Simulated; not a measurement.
# AlGaBH (singlet): geometry optimisation

Aim: relax a generated start of AlGaBH (singlet) and see which bonds hold.

Computed with an electronic-structure code, Gaussian basis. Level: RKS PBE0/def2-TZVP.

## Step 1: Where the work starts

4 atoms, charge 0, spin multiplicity 1.

Atoms are counted from 1 here; the program's logs count them from 0.

Bond lengths: Al1–Ga2 2.287 Å, Ga2–B3 1.948 Å, B3–H4 1.150 Å. Angles: Al1–Ga2–B3 160.8°, Ga2–B3–H4 116.5°.

The start was built by rule and, where that kept it together, relaxed with GFN2-xTB. Sticks and bond lists go by distance. No spin-orbit coupling is included. 

## Step 2: Relaxation

File in.yaml:

```yaml
crystal:
  periodic: [false, false, false]
  atoms:
    - {symbol: Al, position_ang: [-1.913087, -0.233409, 0.000000]}
    - {symbol: Ga, position_ang: [0.346813, 0.116591, 0.000000]}
    - {symbol: B, position_ang: [2.262613, -0.233409, 0.000000]}
    - {symbol: H, position_ang: [2.952613, 0.686591, 0.000000]}
basis:
  gaussian: {orbitals: def2-TZVP}
hamiltonian: {xc: pbe0}
relax: {f_tol: 0.004, max_steps: 80}
```

Launch:

```sh
> dft run in.yaml --threads 1 --pin off --events-out ev --progress --plain --max-ram 2176MiB
```

Log:

```text
Functional definition: PBE0
  name "PBE0"
  cite "Adamo & Barone, J. Chem. Phys. 110, 6158 (1999) doi:10.1063/1.478522"
  cite "Perdew, Burke & Ernzerhof, Phys. Rev. Lett. 77, 3865 (1996) doi:10.1103/PhysRevLett.77.3865"
  parent pbe
  parameter a = 0.25
  parameter kappa = 0.804
  parameter beta = 0.06672455060314922
  exchange = (1 - a)*pbe_x(kappa = kappa, mu = beta*pi^2/3) + a*exact_x
  correlation = pbe_c(beta = beta)
905 factors; their error is unknown
mean field evaluation 1: about -59629.7784 eV, gradient 7.1e1 eV
mean field evaluation 2: about -59461.7235 eV, gradient 1.5e2 eV
mean field evaluation 4: about -59646.7875 eV, gradient 3.5e1 eV
mean field evaluation 8: about -59651.3065 eV, gradient 2.1e-1 eV
mean field evaluation 16: about -59651.5031 eV, gradient 1.0e-3 eV
mean field evaluation 32: about -59651.5035 eV, gradient 3.9e-2 eV
mean field evaluation 64: about -59651.0529 eV, gradient 7.1e0 eV
mean field -59651.50348615 eV, -2192.1523198748 hartree, gradient 5.1e-8 eV, S^2 0.000000; 7 other end points of the search recorded, 0 dependent functions left out
the calculation of the forces begins
reference -59651.50351125 eV, -2192.1523207972 hartree; 25, 25 occupied and 97, 97 virtual orbitals, 905 factors
WARN: the results are in doubt because the forces break the atoms' symmetry
relax step   1: F+E_penalty+E_count = -59651.50348615 eV  Δ(F+E_penalty+E_count) = +0.000e0 eV  max|allowed force component| = 1.828e0 eV/Å  Δτ_max = 0.0000 Å  (314 SCF iters, accepted)
these checks for a lower state are left out or cut short: starts, cluster_reference, orbital_swaps, neighbouring_geometries, increment
905 factors; their error is unknown
mean field evaluation 96: about -59651.9418 eV, gradient 8.2e-3 eV
mean field -59651.94177641 eV, -2192.1684267445 hartree, gradient 2.6e-6 eV, S^2 0.000000; 0 other end points of the search recorded, 0 dependent functions left out
the calculation of the forces begins
reference -59651.94180207 eV, -2192.1684276876 hartree; 25, 25 occupied and 97, 97 virtual orbitals, 905 factors
relax step   2: F+E_penalty+E_count = -59651.94177641 eV  Δ(F+E_penalty+E_count) = -4.383e-1 eV  max|allowed force component| = 1.372e0 eV/Å  Δτ_max = 0.1958 Å  (75 SCF iters, accepted)
these checks for a lower state are left out or cut short: starts, cluster_reference, orbital_swaps, neighbouring_geometries, increment
905 factors; their error is unknown
mean field -59652.25478533 eV, -2192.1799296103 hartree, gradient 2.0e-6 eV, S^2 0.000000; 0 other end points of the search recorded, 0 dependent functions left out
the calculation of the forces begins
reference -59652.25481145 eV, -2192.1799305703 hartree; 25, 25 occupied and 97, 97 virtual orbitals, 905 factors
relax step   3: F+E_penalty+E_count = -59652.25478533 eV  Δ(F+E_penalty+E_count) = -3.130e-1 eV  max|allowed force component| = 6.328e-1 eV/Å  Δτ_max = 0.1948 Å  (71 SCF iters, accepted)
[... from here on, the SCF cycles and remarks between the steps are left out ...]
relax step   4: F+E_penalty+E_count = -59652.33194607 eV  Δ(F+E_penalty+E_count) = -7.716e-2 eV  max|allowed force component| = 3.536e-1 eV/Å  Δτ_max = 0.2000 Å  (84 SCF iters, accepted)
relax step   5: F+E_penalty+E_count = -59652.37746227 eV  Δ(F+E_penalty+E_count) = -4.552e-2 eV  max|allowed force component| = 3.198e-1 eV/Å  Δτ_max = 0.1806 Å  (130 SCF iters, accepted)
relax step   6: F+E_penalty+E_count = -59652.38034728 eV  Δ(F+E_penalty+E_count) = -2.885e-3 eV  max|allowed force component| = 2.391e-2 eV/Å  Δτ_max = 0.0388 Å  (143 SCF iters, accepted)
relax step   7: F+E_penalty+E_count = -59652.38038312 eV  Δ(F+E_penalty+E_count) = -3.584e-5 eV  max|allowed force component| = 1.262e-3 eV/Å  Δτ_max = 0.0019 Å  (135 SCF iters, accepted)
relax step   8: F+E_penalty+E_count = -59652.38038426 eV  Δ(F+E_penalty+E_count) = -1.141e-6 eV  max|allowed force component| = 1.479e-3 eV/Å  Δτ_max = 0.0019 Å  (111 SCF iters, accepted)
relax step   9: F+E_penalty+E_count = -59652.38039001 eV  Δ(F+E_penalty+E_count) = -5.746e-6 eV  max|allowed force component| = 2.049e-3 eV/Å  Δτ_max = 0.0126 Å  (131 SCF iters, accepted)
relax step  10: F+E_penalty+E_count = -59652.38041458 eV  Δ(F+E_penalty+E_count) = -2.458e-5 eV  max|allowed force component| = 2.659e-2 eV/Å  Δτ_max = 0.0800 Å  (105 SCF iters, accepted)
relax step  11: F+E_penalty+E_count = -59652.38049151 eV  Δ(F+E_penalty+E_count) = -7.693e-5 eV  max|allowed force component| = 1.939e-2 eV/Å  Δτ_max = 0.0167 Å  (103 SCF iters, accepted)
relax step  12: F+E_penalty+E_count = -59652.38062984 eV  Δ(F+E_penalty+E_count) = -1.383e-4 eV  max|allowed force component| = 1.413e-1 eV/Å  Δτ_max = 0.1975 Å  (96 SCF iters, accepted)
relax step  13: F+E_penalty+E_count = -59652.38207874 eV  Δ(F+E_penalty+E_count) = -1.449e-3 eV  max|allowed force component| = 9.081e-2 eV/Å  Δτ_max = 0.0337 Å  (92 SCF iters, accepted)
relax step  14: F+E_penalty+E_count = -59652.38311738 eV  Δ(F+E_penalty+E_count) = -1.039e-3 eV  max|allowed force component| = 3.124e-2 eV/Å  Δτ_max = 0.0377 Å  (89 SCF iters, accepted)
relax step  15: F+E_penalty+E_count = -59652.38870390 eV  Δ(F+E_penalty+E_count) = -5.587e-3 eV  max|allowed force component| = 5.673e-2 eV/Å  Δτ_max = 0.1958 Å  (54 SCF iters, accepted)
relax step  16: F+E_penalty+E_count = -59652.39988504 eV  Δ(F+E_penalty+E_count) = -1.118e-2 eV  max|allowed force component| = 7.899e-2 eV/Å  Δτ_max = 0.1952 Å  (56 SCF iters, accepted)
relax step  17: F+E_penalty+E_count = -59652.41704596 eV  Δ(F+E_penalty+E_count) = -1.716e-2 eV  max|allowed force component| = 9.779e-2 eV/Å  Δτ_max = 0.1647 Å  (62 SCF iters, accepted)
relax step  18: F+E_penalty+E_count = -59652.44634586 eV  Δ(F+E_penalty+E_count) = -2.930e-2 eV  max|allowed force component| = 1.179e-1 eV/Å  Δτ_max = 0.1950 Å  (63 SCF iters, accepted)
relax step  19: F+E_penalty+E_count = -59652.48648147 eV  Δ(F+E_penalty+E_count) = -4.014e-2 eV  max|allowed force component| = 1.787e-1 eV/Å  Δτ_max = 0.1948 Å  (81 SCF iters, accepted)
relax step  20: F+E_penalty+E_count = -59652.53436013 eV  Δ(F+E_penalty+E_count) = -4.788e-2 eV  max|allowed force component| = 2.167e-1 eV/Å  Δτ_max = 0.1950 Å  (85 SCF iters, accepted)
relax step  21: F+E_penalty+E_count = -59652.58680649 eV  Δ(F+E_penalty+E_count) = -5.245e-2 eV  max|allowed force component| = 2.281e-1 eV/Å  Δτ_max = 0.1934 Å  (96 SCF iters, accepted)
relax step  22: F+E_penalty+E_count = -59652.74069406 eV  Δ(F+E_penalty+E_count) = -1.539e-1 eV  max|allowed force component| = 8.740e-1 eV/Å  Δτ_max = 0.1894 Å  (71 SCF iters, accepted)
relax step  23: F+E_penalty+E_count = -59653.36076020 eV  Δ(F+E_penalty+E_count) = -6.201e-1 eV  max|allowed force component| = 1.645e0 eV/Å  Δτ_max = 0.1946 Å  (55 SCF iters, accepted)
relax step  24: F+E_penalty+E_count = -59653.93456335 eV  Δ(F+E_penalty+E_count) = -5.738e-1 eV  max|allowed force component| = 1.009e0 eV/Å  Δτ_max = 0.1996 Å  (43 SCF iters, accepted)
relax step  25: F+E_penalty+E_count = -59653.98603646 eV  Δ(F+E_penalty+E_count) = -5.147e-2 eV  max|allowed force component| = 4.759e-1 eV/Å  Δτ_max = 0.0943 Å  (37 SCF iters, accepted)
relax step  26: F+E_penalty+E_count = -59653.99114308 eV  Δ(F+E_penalty+E_count) = -5.107e-3 eV  max|allowed force component| = 2.085e-2 eV/Å  Δτ_max = 0.0105 Å  (37 SCF iters, accepted)
these checks for a lower state are left out or cut short: starts, cluster_reference, orbital_swaps, neighbouring_geometries, increment
905 factors; their error is unknown
mean field evaluation 480: about -59653.9912 eV, gradient 1.4e-5 eV
mean field -59653.99120996 eV, -2192.2437420384 hartree, gradient 1.4e-5 eV, S^2 0.000000; 0 other end points of the search recorded, 0 dependent functions left out
the calculation of the forces begins
reference -59653.99123387 eV, -2192.2437429171 hartree; 25, 25 occupied and 97, 97 virtual orbitals, 905 factors
relax step  27: F+E_penalty+E_count = -59653.99120996 eV  Δ(F+E_penalty+E_count) = -6.688e-5 eV  max|allowed force component| = 3.593e-3 eV/Å  Δτ_max = 0.0035 Å  (39 SCF iters, accepted)
905 factors; their error is unknown
mean field -59653.99120996 eV, -2192.2437420384 hartree, gradient 1.4e-5 eV, S^2 0.000000; 1 other end points of the search recorded, 0 dependent functions left out
the calculation of the forces begins
reference -59653.99123387 eV, -2192.2437429171 hartree; 25, 25 occupied and 97, 97 virtual orbitals, 905 factors
Total energy: -59653.99123387 eV, -2192.2437429171 hartree
Atom 0 at    -0.510617    -0.768283     0.049814 Å, force    -0.001060     0.001724    -0.000228 eV/Å
Atom 1 at     0.117207     1.520019    -0.067104 Å, force     0.001856    -0.003142     0.000015 eV/Å
Atom 2 at     1.439401    -0.073623     0.004887 Å, force    -0.003593    -0.000430     0.000716 eV/Å
Atom 3 at     2.602961    -0.341748     0.012403 Å, force     0.002797     0.001848    -0.000503 eV/Å
Dipole moment:    -0.122630    -0.002138     0.000903 e Å
```

Wall time 3.9 min (1 thread of Intel Xeon Platinum 8375C at 2.90GHz, shared host); peak memory 0.32 GiB.

The steps of the relaxation:

| step | energy from step 1 (eV) | largest force component (eV/Å) |
| --- | --- | --- |
| 1 | 0.0000 | 1.8280 |
| 2 | -0.4383 | 1.3724 |
| 3 | -0.7513 | 0.6328 |
| 4 | -0.8285 | 0.3536 |
| 5 | -0.8740 | 0.3198 |
| 6 | -0.8769 | 0.0239 |
| 7 | -0.8769 | 0.0013 |
| 8 | -0.8769 | 0.0015 |
| 9 | -0.8769 | 0.0020 |
| 10 | -0.8769 | 0.0266 |
| 11 | -0.8770 | 0.0194 |
| 12 | -0.8771 | 0.1413 |
| 13 | -0.8786 | 0.0908 |
| 14 | -0.8796 | 0.0312 |
| 15 | -0.8852 | 0.0567 |
| 16 | -0.8964 | 0.0790 |
| 17 | -0.9136 | 0.0978 |
| 18 | -0.9429 | 0.1179 |
| 19 | -0.9830 | 0.1787 |
| 20 | -1.0309 | 0.2167 |
| 21 | -1.0833 | 0.2281 |
| 22 | -1.2372 | 0.8740 |
| 23 | -1.8573 | 1.6452 |
| 24 | -2.4311 | 1.0090 |
| 25 | -2.4826 | 0.4759 |
| 26 | -2.4877 | 0.0208 |
| 27 | -2.4877 | 0.0036 |

The force was under the threshold of 0.004 eV/Å already at step 7, but the program went on to step 27.

Distances of close pairs at the start and the end, largest changes first:

| bond | before (Å) | after (Å) | change (Å) |
| --- | --- | --- | --- |
| Al1–B3 | 4.176 | 2.071 | -2.105 |
| Ga2–B3 | 1.948 | 2.072 | +0.124 |
| Al1–Ga2 | 2.287 | 2.376 | +0.089 |
| B3–H4 | 1.150 | 1.194 | +0.044 |

Mulliken charges at the end point, from the report:

| atom | value (e) |
| --- | --- |
| Al1 | -0.02 |
| Ga2 | -0.01 |
| B3 | -0.04 |
| H4 | 0.07 |

At the end: Bond lengths: Al1–Ga2 2.376 Å, Al1–B3 2.071 Å, Ga2–B3 2.072 Å, B3–H4 1.194 Å. Angles: Ga2–Al1–B3 55.0°, Al1–Ga2–B3 55.0°, Al1–B3–Ga2 70.0°, Al1–B3–H4 147.4°, Ga2–B3–H4 142.6°.

## Step 3: What came out

| quantity | value |
| --- | --- |
| steps | 27 |
| energy gained | 2.488 eV |
| shift from the start (rms) | 1.235 Å |
| total energy | -59653.9912 eV |
| dipole moment | 0.59 D |

**Reading.** By distance, Al1–B3 formed. Al1–B3 went from 4.176 to 2.071 Å. No vibrations were run, so this is a stationary point, not a proven minimum, and this spin need not be the ground state's.
